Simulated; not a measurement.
# PbS (Cmcm): convergence test of the k-point mesh in Python

How fine a k-point mesh does PbS (Cmcm) need? Wanted for PbS (Cmcm): a convergence test of the k-point mesh.

Computed with an electronic-structure code, driven from Python. Level of theory: DFT r2SCAN, plane waves, PAW.

## (1) Starting point

The structure is orthorhombic, space group Cmcm (No. 63). The conventional cell has a = 4.160 Å, b = 11.983 Å, c = 4.279 Å, α = 90.00°, β = 90.00°, γ = 90.00°. Pb (site symmetry m2m) is surrounded by 5 S at 2.69 to 2.99 Å. S (site symmetry m2m) has 5 Pb at 2.69 to 2.99 Å as nearest neighbours.

The script holds or builds the structure itself.

## (2) The script

pbs_kconv.py reads:

```python
"""Convergence of PbS with the k-point mesh."""

import dft as az
import matplotlib.pyplot as plt

FUNCTIONAL = "r2SCAN"
CUTOFF_EV = 500
OCCUPATIONS = "fixed"


def main() -> None:
    lattice = az.Lattice.of(
        (2.07995269, -5.99129686, 0.0),
        (2.07995269, 5.99129686, 0.0),
        (0.0, 0.0, 4.27932094),
    )
    sites = [
        ("Pb", (0.86943665, 0.13056335, 0.75)),
        ("Pb", (0.13056335, 0.86943665, 0.25)),
        ("S", (0.64520291, 0.35479709, 0.75)),
        ("S", (0.35479709, 0.64520291, 0.25)),
    ]
    cell = az.Crystal(lattice=lattice)
    for symbol, position in sites:
        cell = cell.atom(symbol, position)

    calc = (
        cell.calculation()
        .functional(FUNCTIONAL)
        .basis(CUTOFF_EV)
        .occupations(OCCUPATIONS)
        .stress()
    )

    rows = []
    for value in [(2, 2, 2), (4, 4, 4), (6, 6, 4), (6, 6, 6), (8, 8, 8)]:
        rep = calc.kpoints(mesh=value).run(threads=1, pin="off").report
        rows.append((value, rep["free_energy_ev"] / len(rep["lattice"]["sites"]), rep["n_iterations"], sum(rep["stress_gpa"][i][i] for i in range(3)) / 3, rep["n_kpoints"]))

    print("        mesh   F/atom (eV)    iterations       P (GPa)      k-points")
    for row in rows:
        print(f"{str(row[0]):>12s}  {row[1]:12.5f}  {row[2]:12d}  {row[3]:12.3f}  {row[4]:12d}")

    # differences from the last row
    for row in rows[:-1]:
        shift = 1000 * (row[1] - rows[-1][1])
        print(f"{row[0]}: {shift:+.2f} meV/atom" + ("  (within 5 meV)" if abs(shift) < 5 else ""))
    plt.figure(figsize=(4.5, 3))
    plt.plot([str(row[0]) for row in rows], [1000 * (row[1] - rows[-1][1]) for row in rows], "o-")
    plt.xlabel("mesh")
    plt.ylabel("F - F(last) (meV/atom)")
    plt.tight_layout()
    plt.savefig("kconv.png", dpi=100)


if __name__ == "__main__":
    main()
```

## (3) Launch

Launch:

```sh
python pbs_kconv.py
```

Log:

```text
        mesh   F/atom (eV)    iterations       P (GPa)      k-points
   (2, 2, 2)   -6413.78201             7         1.469             6
   (4, 4, 4)   -6413.98239             6        -0.127            21
   (6, 6, 4)   -6413.98137             6        -0.081            39
   (6, 6, 6)   -6413.98037             6        -0.058            52
   (8, 8, 8)   -6413.98000             6        -0.053           105
(2, 2, 2): +197.99 meV/atom
(4, 4, 4): -2.39 meV/atom  (within 5 meV)
(6, 6, 4): -1.37 meV/atom  (within 5 meV)
(6, 6, 6): -0.37 meV/atom  (within 5 meV)
```

Run time: 77 s. Hardware: 1 thread of Arm Neoverse V1, shared host; peak memory 0.98 GiB.

## (4) Run by run

From the records of these 5 runs:

```tsv
run	k mesh	energy from run 5 (meV/atom)	pressure (GPa)	gap on the mesh (eV)	SCF cycles	CPU time (s)
1	[2, 2, 2]	197.99	1.47	1.48	7	5.2
2	[4, 4, 4]	-2.39	-0.13	1.55	6	8.5
3	[6, 6, 4]	-1.37	-0.08	1.55	6	13
4	[6, 6, 6]	-0.37	-0.06	1.48	6	17
5	[8, 8, 8]	0.00	-0.05	1.39	6	31
```

## (5) Summary of results

```
                              quantity           value
                         runs compared               5
       last run but one, from the last  -0.37 meV/atom
within 5 meV/atom of the last run from       [4, 4, 4]
```

**Reading.** From 4×4×4 on it stays within 5 meV an atom of the value at 8×8×8; the first row (2×2×2) is off by 198.0 meV and the last but one by 0.37 meV. It goes up and down, since the sum over k-points isn't variational. The pressure moves from 1.47 to -0.05 GPa. The last run costs about 5.9 times the first. What to keep in mind:
- Pressure is positive in compression.
- Spin-orbit coupling, which matters for elements this heavy, is left out.
- This cell is a computed structure, which may not be the phase found in nature.
- Shifts are counted from the finest mesh, which is itself no proven limit.
